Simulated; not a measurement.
# C3H4BrNO: single points with varied inputs

Aim: run C3H4BrNO under a spread of inputs, and see what each costs and gives.

Method: the settings change from run to run; program: unnamed code, Gaussian basis.

## Step 1: The geometry

The structure was relaxed beforehand with PBE0-D4 in a triple-zeta def2 set.

SMILES `CC(=O)C(=N)Br`, 10 atoms, charge 0, spin multiplicity 1.

Atoms are counted from 1 here; the program's logs count them from 0.

Bond lengths: C1–C2 1.497 Å, C1–H7 1.088 Å, C1–H8 1.092 Å, C1–H9 1.092 Å, C2–O3 1.199 Å, C2–C4 1.525 Å, C4–N5 1.249 Å, C4–Br6 1.912 Å, N5–H10 1.017 Å. Angles: C2–C1–H7 109.0°, C2–C1–H8 110.1°, C2–C1–H9 110.1°, H7–C1–H8 110.7°, H7–C1–H9 110.7°, H8–C1–H9 106.3°, C1–C2–O3 124.2°, C1–C2–C4 115.2°, O3–C2–C4 120.6°, C2–C4–N5 120.7°, C2–C4–Br6 114.2°, N5–C4–Br6 125.1°, C4–N5–H10 113.9°.

## Step 2: B97M-V/def2-SVP

Set apart from the defaults: the search for lower states set to full.

in.yaml

```yaml
crystal:
  periodic: [false, false, false]
  atoms:
    - {symbol: C, position_ang: [0.693455, -0.845199, 0.933624]}
    - {symbol: C, position_ang: [-0.219980, -0.727947, -0.246035]}
    - {symbol: O, position_ang: [-0.710045, -1.662383, -0.814505]}
    - {symbol: C, position_ang: [-0.506719, 0.697880, -0.705831]}
    - {symbol: N, position_ang: [0.002966, 1.673117, -0.115507]}
    - {symbol: Br, position_ang: [-1.676943, 0.815299, -2.213630]}
    - {symbol: H, position_ang: [0.828065, -1.897547, 1.173829]}
    - {symbol: H, position_ang: [0.275979, -0.305347, 1.785931]}
    - {symbol: H, position_ang: [1.653330, -0.374071, 0.712773]}
    - {symbol: H, position_ang: [-0.257107, 2.574998, -0.507749]}
basis:
  gaussian: {orbitals: def2-SVP}
hamiltonian: {xc: {name: B97M-V}}
scf: {lower_state_search: full}
output: {forces: true}
```

Launch:

```
$ dft run in.yaml --threads 4 --pin off --events-out ev --progress --plain --max-ram 10444MiB
```

The program printed:

```text
Functional definition: B97M-V
  name "B97M-V"
  cite "Mardirossian & Head-Gordon, J. Chem. Phys. 142, 074111 (2015) doi:10.1063/1.4907719"
  cite "Becke, J. Chem. Phys. 107, 8554 (1997) doi:10.1063/1.475007"
  cite "Vydrov & Van Voorhis, J. Chem. Phys. 133, 244103 (2010) doi:10.1063/1.3521275"
  # Of w^i u^j: cxij and so on, Table III.
  parameter cx00 = 1.000
  parameter cx01 = 1.308
  parameter cx02 = 1.901
  parameter cx10 = 0.416
  parameter cx11 = 3.070
  parameter css00 = 1.000
  parameter css02 = -1.855
  parameter css10 = -5.668
  parameter css32 = -20.497
  parameter css42 = -20.364
  parameter cos00 = 1.000
  parameter cos01 = 1.573
  parameter cos03 = -6.298
  parameter cos10 = 2.535
  parameter cos32 = -6.427
  parameter b = 6.0
  parameter c = 0.01
  gx(w, u) = cx00 + cx01*u + cx02*u^2 + (cx10 + cx11*u)*w
  gss(w, u) = css00 + css02*u^2 + css10*w + (css32*w^3 + css42*w^4)*u^2
  gos(w, u) = cos00 + cos01*u + cos03*u^3 + cos10*w + cos32*w^3*u^2
  exchange = spin_sum(e_x_unif_s*gx(b97_w, b97_u_x))
  correlation = spin_sum(e_c_pw_mod_same_spin*gss(b97_w, b97_u_same))
      + integral(e_c_pw_mod_opposite_spin*gos(b97_w_opposite, b97_u_opposite)) + vv10(b, c)
1366 factors; their error is unknown
mean field evaluation 1: about -76722.4306 eV, gradient 6.6e1 eV
mean field evaluation 2: about -76690.6288 eV, gradient 1.3e2 eV
mean field evaluation 4: about -76731.8638 eV, gradient 1.2e1 eV
mean field evaluation 8: about -76732.1927 eV, gradient 1.7e-1 eV
mean field evaluation 16: about -76732.0830 eV, gradient 2.8e-3 eV
mean field -76732.08301962 eV, -2819.8520400973 hartree, gradient 1.2e-5 eV, S^2 0.000000; 0 other end points of the search recorded, 0 dependent functions left out
the calculation of the forces begins
reference -76732.08306326 eV, -2819.8520417008 hartree; 36, 36 occupied and 86, 86 virtual orbitals, 1366 factors
Total energy: -76732.08306326 eV, -2819.8520417008 hartree
Atom 0 at     0.693455    -0.845199     0.933624 Å, force    -0.126888     0.033178    -0.164445 eV/Å
Atom 1 at    -0.219980    -0.727947    -0.246035 Å, force     0.042711     0.288405     0.037590 eV/Å
Atom 2 at    -0.710045    -1.662383    -0.814505 Å, force    -0.114086    -0.267542    -0.129499 eV/Å
Atom 3 at    -0.506719     0.697880    -0.705831 Å, force    -0.086563    -0.355628    -0.087812 eV/Å
Atom 4 at     0.002966     1.673117    -0.115507 Å, force     0.255996     0.291972     0.307675 eV/Å
Atom 5 at    -1.676943     0.815299    -2.213630 Å, force    -0.057949    -0.045887    -0.071772 eV/Å
Atom 6 at     0.828065    -1.897547     1.173829 Å, force     0.024207    -0.122995     0.038999 eV/Å
Atom 7 at     0.275979    -0.305347     1.785931 Å, force    -0.010982     0.067998     0.103797 eV/Å
Atom 8 at     1.653330    -0.374071     0.712773 Å, force     0.107836     0.062400     0.011305 eV/Å
Atom 9 at    -0.257107     2.574998    -0.507749 Å, force    -0.034282     0.048098    -0.045839 eV/Å
Dipole moment:     0.211457     0.341981     0.249209 e Å
```

Wall time 8 s (4 threads of Arm Neoverse V1, shared host); peak memory 0.25 GiB.

Largest force 0.495 eV/Å, dipole 2.27 D.

## Step 3: wPBEh/cc-pVDZ

This run has charge +1, multiplicity 2, restricted open-shell orbitals.

Changes to in.yaml since step 2:

```diff
@@ -14,5 +14,6 @@
 basis:
-  gaussian: {orbitals: def2-SVP}
-hamiltonian: {xc: {name: B97M-V}}
-scf: {lower_state_search: full}
+  gaussian: {orbitals: cc-pVDZ}
+total_charge: 1
+magnetization: {spin_polarized: false, initial_magnetization: 1}
+hamiltonian: {xc: {name: wPBEh}}
 output: {forces: true}
```

The command is unchanged.

The program printed:

```text
Functional definition: wPBEh
  name "wPBEh"
  cite "Heyd, Scuseria & Ernzerhof, J. Chem. Phys. 118, 8207 (2003) doi:10.1063/1.1564060"
  cite "Krukau, Vydrov, Izmaylov & Scuseria, J. Chem. Phys. 125, 224106 (2006) doi:10.1063/1.2404663"
  cite "Heyd & Scuseria, J. Chem. Phys. 120, 7274 (2004) doi:10.1063/1.1668634"
  cite "Ernzerhof & Perdew, J. Chem. Phys. 109, 3313 (1998) doi:10.1063/1.476928"
  cite "Perdew, Burke & Ernzerhof, Phys. Rev. Lett. 77, 3865 (1996) doi:10.1103/PhysRevLett.77.3865"
  parent pbe
  parameter a = 0.25
  parameter omega = 0.11/bohr
  exchange = wpbe_x - a*pbe_x_sr(omega) + a*exact_x_sr(omega)
  correlation = pbe_c
1148 factors; integrals over basis functions are off by at most 1.2e-3 eV
91 factors; integrals over basis functions are off by at most 3.2e-7 eV
mean field evaluation 1: about -76706.5126 eV, gradient 9.9e1 eV
mean field evaluation 2: about -76706.7698 eV, gradient 9.9e1 eV
mean field evaluation 4: about -76727.4714 eV, gradient 4.5e1 eV
mean field evaluation 8: about -76733.2391 eV, gradient 2.8e0 eV
mean field evaluation 16: about -76733.2945 eV, gradient 1.3e-1 eV
mean field evaluation 32: about -76486.5140 eV, gradient 2.8e2 eV
mean field evaluation 64: about -76703.0391 eV, gradient 5.8e1 eV
mean field -76733.29458068 eV, -2819.8965641447 hartree, gradient 1.9e-5 eV, S^2 0.750000; 7 other end points of the search recorded, 0 dependent functions left out
the calculation of the forces begins
reference -76733.29461080 eV, -2819.8965652516 hartree; 36, 35 occupied and 81, 82 virtual orbitals, 1148 factors
Total energy: -76733.29461080 eV, -2819.8965652516 hartree
Atom 0 at     0.693455    -0.845199     0.933624 Å, force    -0.055031    -0.606545    -0.030371 eV/Å
Atom 1 at    -0.219980    -0.727947    -0.246035 Å, force     0.488194     0.121639     0.619303 eV/Å
Atom 2 at    -0.710045    -1.662383    -0.814505 Å, force    -0.165357     0.227994    -0.227057 eV/Å
Atom 3 at    -0.506719     0.697880    -0.705831 Å, force     0.084038     0.872871     0.050685 eV/Å
Atom 4 at     0.002966     1.673117    -0.115507 Å, force    -0.625483    -1.302700    -0.717912 eV/Å
Atom 5 at    -1.676943     0.815299    -2.213630 Å, force     0.190078    -0.269735     0.261079 eV/Å
Atom 6 at     0.828065    -1.897547     1.173829 Å, force     0.098085    -0.284775     0.144129 eV/Å
Atom 7 at     0.275979    -0.305347     1.785931 Å, force    -0.407249     0.223388     0.148316 eV/Å
Atom 8 at     1.653330    -0.374071     0.712773 Å, force     0.256704     0.190817    -0.369183 eV/Å
Atom 9 at    -0.257107     2.574998    -0.507749 Å, force     0.136021     0.827047     0.121011 eV/Å
Dipole moment:     0.564581     0.022031     0.722582 e Å
```

Wall time 12 s (4 threads of Arm Neoverse V1, shared host); peak memory 0.5 GiB.

Largest force 1.614 eV/Å.

## Step 4: r2SCAN0/def2-SVP

Changes to in.yaml since step 3:

```diff
@@ -14,6 +14,4 @@
 basis:
-  gaussian: {orbitals: cc-pVDZ}
-total_charge: 1
-magnetization: {spin_polarized: false, initial_magnetization: 1}
-hamiltonian: {xc: {name: wPBEh}}
+  gaussian: {orbitals: def2-SVP}
+hamiltonian: {xc: {name: r2SCAN0}}
 output: {forces: true}
```

The command is unchanged.

The program printed:

```text
Functional definition: r2SCAN0
  name "r2SCAN0"
  cite "Bursch, Neugebauer, Ehlert & Grimme, J. Chem. Phys. 156, 134105 (2022) doi:10.1063/5.0086040"
  cite "Furness, Kaplan, Ning, Perdew & Sun, J. Phys. Chem. Lett. 11, 8208 (2020) doi:10.1021/acs.jpclett.0c02405"
  cite "Furness, Kaplan, Ning, Perdew & Sun, J. Phys. Chem. Lett. 11, 9248 (2020) doi:10.1021/acs.jpclett.0c03077"
  parent r2scan
  parameter a = 0.25
  parameter k0 = 0.174
  parameter k1 = 0.065
  parameter a1 = 4.9479
  exchange = (1 - a)*r2scan_x(k0 = k0, k1 = k1, a1 = a1) + a*exact_x
  correlation = r2scan_c
1220 factors; integrals over basis functions are off by at most 1.1e-3 eV
mean field evaluation 1: about -76733.3498 eV, gradient 5.7e1 eV
mean field evaluation 2: about -76724.0074 eV, gradient 8.7e1 eV
mean field evaluation 4: about -76740.2029 eV, gradient 4.1e0 eV
mean field evaluation 8: about -76740.4549 eV, gradient 7.8e-1 eV
mean field evaluation 16: about -76740.4565 eV, gradient 1.3e-4 eV
mean field -76740.45650097 eV, -2820.1597598609 hartree, gradient 6.2e-5 eV, S^2 0.000000; 0 other end points of the search recorded, 0 dependent functions left out
the calculation of the forces begins
reference -76740.45650730 eV, -2820.1597600934 hartree; 36, 36 occupied and 86, 86 virtual orbitals, 1220 factors
Total energy: -76740.45650730 eV, -2820.1597600934 hartree
Atom 0 at     0.693455    -0.845199     0.933624 Å, force    -0.078478     0.055854    -0.103719 eV/Å
Atom 1 at    -0.219980    -0.727947    -0.246035 Å, force    -0.128447    -0.196690    -0.150691 eV/Å
Atom 2 at    -0.710045    -1.662383    -0.814505 Å, force     0.085502     0.154950     0.099325 eV/Å
Atom 3 at    -0.506719     0.697880    -0.705831 Å, force     0.019704     0.003660     0.025137 eV/Å
Atom 4 at     0.002966     1.673117    -0.115507 Å, force     0.017801     0.016277     0.020091 eV/Å
Atom 5 at    -1.676943     0.815299    -2.213630 Å, force     0.027942    -0.029864     0.037302 eV/Å
Atom 6 at     0.828065    -1.897547     1.173829 Å, force     0.009327    -0.136510     0.020752 eV/Å
Atom 7 at     0.275979    -0.305347     1.785931 Å, force    -0.043978     0.062440     0.089777 eV/Å
Atom 8 at     1.653330    -0.374071     0.712773 Å, force     0.101934     0.055492    -0.023824 eV/Å
Atom 9 at    -0.257107     2.574998    -0.507749 Å, force    -0.011308     0.014391    -0.014149 eV/Å
Dipole moment:     0.224518     0.361186     0.264724 e Å
```

Run time: 4 s. Hardware: 4 threads of Arm Neoverse V1, shared host; peak memory 0.31 GiB.

Largest force 0.279 eV/Å, dipole 2.41 D.

## Step 5: B2PLYP/def2-TZVPD

This run has unrestricted orbitals, atoms shaken by 0.03 Å, high accuracy.

in.yaml

```yaml
crystal:
  periodic: [false, false, false]
  atoms:
    - {symbol: C, position_ang: [0.720571, -0.889703, 0.947252]}
    - {symbol: C, position_ang: [-0.166309, -0.734845, -0.264081]}
    - {symbol: O, position_ang: [-0.742099, -1.680989, -0.845690]}
    - {symbol: C, position_ang: [-0.525018, 0.685499, -0.728643]}
    - {symbol: N, position_ang: [-0.005269, 1.722867, -0.154219]}
    - {symbol: Br, position_ang: [-1.635581, 0.782342, -2.199702]}
    - {symbol: H, position_ang: [0.828390, -1.919686, 1.186654]}
    - {symbol: H, position_ang: [0.267649, -0.345520, 1.815428]}
    - {symbol: H, position_ang: [1.683170, -0.332074, 0.706959]}
    - {symbol: H, position_ang: [-0.242929, 2.586660, -0.495729]}
basis:
  gaussian: {orbitals: def2-TZVPD}
magnetization: {spin_polarized: true, initial_magnetization: 0}
hamiltonian: {xc: {name: B2PLYP}}
accuracy: high
output: {forces: true}
```

Same command.

The program printed:

```text
Functional definition: B2PLYP
  name "B2PLYP"
  cite "Grimme, J. Chem. Phys. 124, 034108 (2006) doi:10.1063/1.2148954"
  cite "Becke, Phys. Rev. A 38, 3098 (1988) doi:10.1103/PhysRevA.38.3098"
  cite "Lee, Yang & Parr, Phys. Rev. B 37, 785 (1988) doi:10.1103/PhysRevB.37.785"
  parameter a = 0.53
  parameter c = 0.27
  exchange = (1 - a)*b88_x + a*exact_x
  correlation = (1 - c)*lyp_c + c*(mp2_os + mp2_ss)
4501 factors; integrals over basis functions are off by at most 7.5e-9 eV
mean field evaluation 1: about -76727.1462 eV, gradient 4.4e1 eV
mean field evaluation 2: about -76727.2475 eV, gradient 4.4e1 eV
mean field evaluation 4: about -76734.6239 eV, gradient 8.0e0 eV
mean field evaluation 8: about -76734.9316 eV, gradient 9.9e-1 eV
mean field evaluation 16: about -76734.9367 eV, gradient 1.9e-4 eV
mean field evaluation 32: about -76734.6442 eV, gradient 1.9e0 eV
mean field -76734.93674364 eV, -2819.9569125207 hartree, gradient 2.3e-8 eV, S^2 0.000000; 2 other end points of the search recorded, 0 dependent functions left out
14 core orbitals not correlated: weight in the atoms' cores, before any rotation towards them, 1.000 or more for the frozen orbitals, at most 0.000 for the correlated occupied ones
reference -76734.93677357 eV, -2819.9569136204 hartree; 22, 22 occupied and 245, 245 virtual orbitals, 4501 factors
second order -39.62608111 eV of doubles, -0.00000000 eV of singles
the calculation of the forces begins
Total energy: -76745.63581547 eV, -2820.3500961582 hartree
Atom 0 at     0.720571    -0.889703     0.947252 Å, force     0.335353     2.271681    -0.402918 eV/Å
Atom 1 at    -0.166309    -0.734845    -0.264081 Å, force    -2.169458    -1.703214    -0.796377 eV/Å
Atom 2 at    -0.742099    -1.680989    -0.845690 Å, force     1.680290     1.896419     1.361537 eV/Å
Atom 3 at    -0.525018     0.685499    -0.728643 Å, force     2.007992     1.809975     1.574389 eV/Å
Atom 4 at    -0.005269     1.722867    -0.154219 Å, force     0.286154    -4.712400     0.784026 eV/Å
Atom 5 at    -1.635581     0.782342    -2.199702 Å, force    -0.884692     0.015817    -1.026603 eV/Å
Atom 6 at     0.828390    -1.919686     1.186654 Å, force     0.358427    -0.756383     0.045539 eV/Å
Atom 7 at     0.267649    -0.345520     1.815428 Å, force     0.325550    -0.371639    -0.763438 eV/Å
Atom 8 at     1.683170    -0.332074     0.706959 Å, force    -0.957235    -0.952243     0.536298 eV/Å
Atom 9 at    -0.242929     2.586660    -0.495729 Å, force    -0.982382     2.501987    -1.312452 eV/Å
Dipole moment:     0.204451     0.317847     0.239487 e Å
```

It took 3.7 min on 4 threads of Arm Neoverse V1, shared host; peak memory 3.2 GiB.

Largest force 4.786 eV/Å, dipole 2.15 D, ⟨S²⟩ 0.000.

## Step 6: PBE/def2-SVPD

Set apart from the defaults: multiplicity 3, atoms shaken by 0.08 Å, density fitting with def2-universal-jkfit, finite nuclei.

in.yaml

```yaml
crystal:
  periodic: [false, false, false]
  atoms:
    - {symbol: C, position_ang: [0.756625, -0.931477, 0.906954]}
    - {symbol: C, position_ang: [-0.176991, -0.727370, -0.316607]}
    - {symbol: O, position_ang: [-0.730896, -1.592891, -0.874377]}
    - {symbol: C, position_ang: [-0.420432, 0.667784, -0.664943]}
    - {symbol: N, position_ang: [0.011356, 1.824480, -0.137773]}
    - {symbol: Br, position_ang: [-1.580977, 0.675577, -2.161279]}
    - {symbol: H, position_ang: [0.814350, -2.012491, 1.183925]}
    - {symbol: H, position_ang: [0.296622, -0.390833, 1.757216]}
    - {symbol: H, position_ang: [1.680014, -0.396694, 0.819158]}
    - {symbol: H, position_ang: [-0.058296, 2.513093, -0.513005]}
basis:
  gaussian: {orbitals: def2-SVPD, fitting: {mean_field: def2-universal-jkfit}, nuclear_model: gaussian}
magnetization: {spin_polarized: true, initial_magnetization: 2}
hamiltonian: {xc: {name: PBE}}
output: {forces: true}
```

The command is unchanged.

The program printed:

```text
Functional definition: PBE
  name "PBE"
  cite "Perdew, Burke & Ernzerhof, Phys. Rev. Lett. 77, 3865 (1996) doi:10.1103/PhysRevLett.77.3865"
  parent pbe
  parameter kappa = 0.804
  parameter beta = 0.06672455060314922
  exchange = pbe_x(kappa = kappa, mu = beta*pi^2/3)
  correlation = pbe_c(beta = beta)
717 factors; integrals over basis functions are off by at most 2.6e-1 eV
mean field evaluation 1: about -76694.0297 eV, gradient 7.4e1 eV
mean field evaluation 2: about -76371.7115 eV, gradient 2.3e2 eV
mean field evaluation 4: about -76681.3069 eV, gradient 9.0e1 eV
mean field evaluation 8: about -76722.5092 eV, gradient 1.1e0 eV
mean field evaluation 16: about -76722.5152 eV, gradient 2.4e-3 eV
mean field evaluation 32: about -76722.1425 eV, gradient 7.7e0 eV
mean field -76722.51517331 eV, -2819.5004282306 hartree, gradient 5.2e-5 eV, S^2 2.004963; 5 other end points of the search recorded, 0 dependent functions left out
the calculation of the forces begins
reference -76722.51522965 eV, -2819.5004303009 hartree; 37, 35 occupied and 139, 141 virtual orbitals, 717 factors
Total energy: -76722.51522965 eV, -2819.5004303009 hartree
Atom 0 at     0.756625    -0.931477     0.906954 Å, force    -1.791547    -0.704894     0.405617 eV/Å
Atom 1 at    -0.176991    -0.727370    -0.316607 Å, force     3.835316     5.977897     4.199575 eV/Å
Atom 2 at    -0.730896    -1.592891    -0.874377 Å, force    -3.028806    -5.720781    -3.188550 eV/Å
Atom 3 at    -0.420432     0.667784    -0.664943 Å, force     1.277484     1.736809     1.087338 eV/Å
Atom 4 at     0.011356     1.824480    -0.137773 Å, force     0.854433   -22.675305     9.816820 eV/Å
Atom 5 at    -1.580977     0.675577    -2.161279 Å, force    -0.654501     0.520395    -0.655033 eV/Å
Atom 6 at     0.814350    -2.012491     1.183925 Å, force     0.317351     0.472055    -0.283748 eV/Å
Atom 7 at     0.296622    -0.390833     1.757216 Å, force    -0.383830    -0.094722     0.072532 eV/Å
Atom 8 at     1.680014    -0.396694     0.819158 Å, force     1.312343     0.203900    -0.642964 eV/Å
Atom 9 at    -0.058296     2.513093    -0.513005 Å, force    -1.738244    20.284646   -10.811587 eV/Å
Dipole moment:     0.196785     0.107311     0.157436 e Å
```

It took 7.5 s on 4 threads of Arm Neoverse V1, shared host; peak memory 0.34 GiB.

Largest force 24.724 eV/Å, dipole 1.32 D, ⟨S²⟩ 2.005.

## Step 7: LC-wPBE/aug-cc-pVDZ

in.yaml

```yaml
crystal:
  periodic: [false, false, false]
  atoms:
    - {symbol: C, position_ang: [0.693455, -0.845199, 0.933624]}
    - {symbol: C, position_ang: [-0.219980, -0.727947, -0.246035]}
    - {symbol: O, position_ang: [-0.710045, -1.662383, -0.814505]}
    - {symbol: C, position_ang: [-0.506719, 0.697880, -0.705831]}
    - {symbol: N, position_ang: [0.002966, 1.673117, -0.115507]}
    - {symbol: Br, position_ang: [-1.676943, 0.815299, -2.213630]}
    - {symbol: H, position_ang: [0.828065, -1.897547, 1.173829]}
    - {symbol: H, position_ang: [0.275979, -0.305347, 1.785931]}
    - {symbol: H, position_ang: [1.653330, -0.374071, 0.712773]}
    - {symbol: H, position_ang: [-0.257107, 2.574998, -0.507749]}
basis:
  gaussian: {orbitals: aug-cc-pVDZ}
hamiltonian: {xc: {name: LC-wPBE}}
output: {forces: true}
```

The command is unchanged.

The program printed:

```text
Functional definition: LC-wPBE
  name "LC-wPBE"
  cite "Vydrov & Scuseria, J. Chem. Phys. 125, 234109 (2006) doi:10.1063/1.2409292"
  cite "Heyd & Scuseria, J. Chem. Phys. 120, 7274 (2004) doi:10.1063/1.1668634"
  cite "Ernzerhof & Perdew, J. Chem. Phys. 109, 3313 (1998) doi:10.1063/1.476928"
  cite "Perdew, Burke & Ernzerhof, Phys. Rev. Lett. 77, 3865 (1996) doi:10.1103/PhysRevLett.77.3865"
  parent pbe
  parameter omega = 0.4/bohr
  exchange = pbe_x_sr(omega) + exact_x_lr(omega)
  correlation = pbe_c
1786 factors; their error is unknown
892 factors; integrals over basis functions are off by at most 2.3e-5 eV
mean field evaluation 1: about -76737.8378 eV, gradient 6.0e1 eV
mean field evaluation 2: about -76736.9871 eV, gradient 6.7e1 eV
mean field evaluation 4: about -76745.0122 eV, gradient 3.2e0 eV
mean field evaluation 8: about -76745.0487 eV, gradient 1.9e-1 eV
mean field evaluation 16: about -76744.9775 eV, gradient 3.6e-4 eV
mean field -76744.97748171 eV, -2820.3259028387 hartree, gradient 4.0e-5 eV, S^2 0.000000; 0 other end points of the search recorded, 0 dependent functions left out
the calculation of the forces begins
reference -76744.97748172 eV, -2820.3259028391 hartree; 36, 36 occupied and 151, 151 virtual orbitals, 1786 factors
Total energy: -76744.97748172 eV, -2820.3259028391 hartree
Atom 0 at     0.693455    -0.845199     0.933624 Å, force    -0.011206    -0.001292    -0.013592 eV/Å
Atom 1 at    -0.219980    -0.727947    -0.246035 Å, force     0.236801     0.326470     0.284144 eV/Å
Atom 2 at    -0.710045    -1.662383    -0.814505 Å, force    -0.211857    -0.356511    -0.249237 eV/Å
Atom 3 at    -0.506719     0.697880    -0.705831 Å, force    -0.307086    -0.155578    -0.383612 eV/Å
Atom 4 at     0.002966     1.673117    -0.115507 Å, force     0.132653     0.128679     0.160072 eV/Å
Atom 5 at    -1.676943     0.815299    -2.213630 Å, force     0.160698     0.041357     0.202921 eV/Å
Atom 6 at     0.828065    -1.897547     1.173829 Å, force     0.012082    -0.157932     0.025644 eV/Å
Atom 7 at     0.275979    -0.305347     1.785931 Å, force    -0.078881     0.065919     0.095781 eV/Å
Atom 8 at     1.653330    -0.374071     0.712773 Å, force     0.116456     0.056503    -0.056328 eV/Å
Atom 9 at    -0.257107     2.574998    -0.507749 Å, force    -0.049660     0.052385    -0.065792 eV/Å
Dipole moment:     0.227273     0.342933     0.269443 e Å
```

Run time: 4.8 s. Hardware: 4 threads of Arm Neoverse V1, shared host; peak memory 0.51 GiB.

Largest force 0.515 eV/Å, dipole 2.36 D.

[end of part 1 of 2]
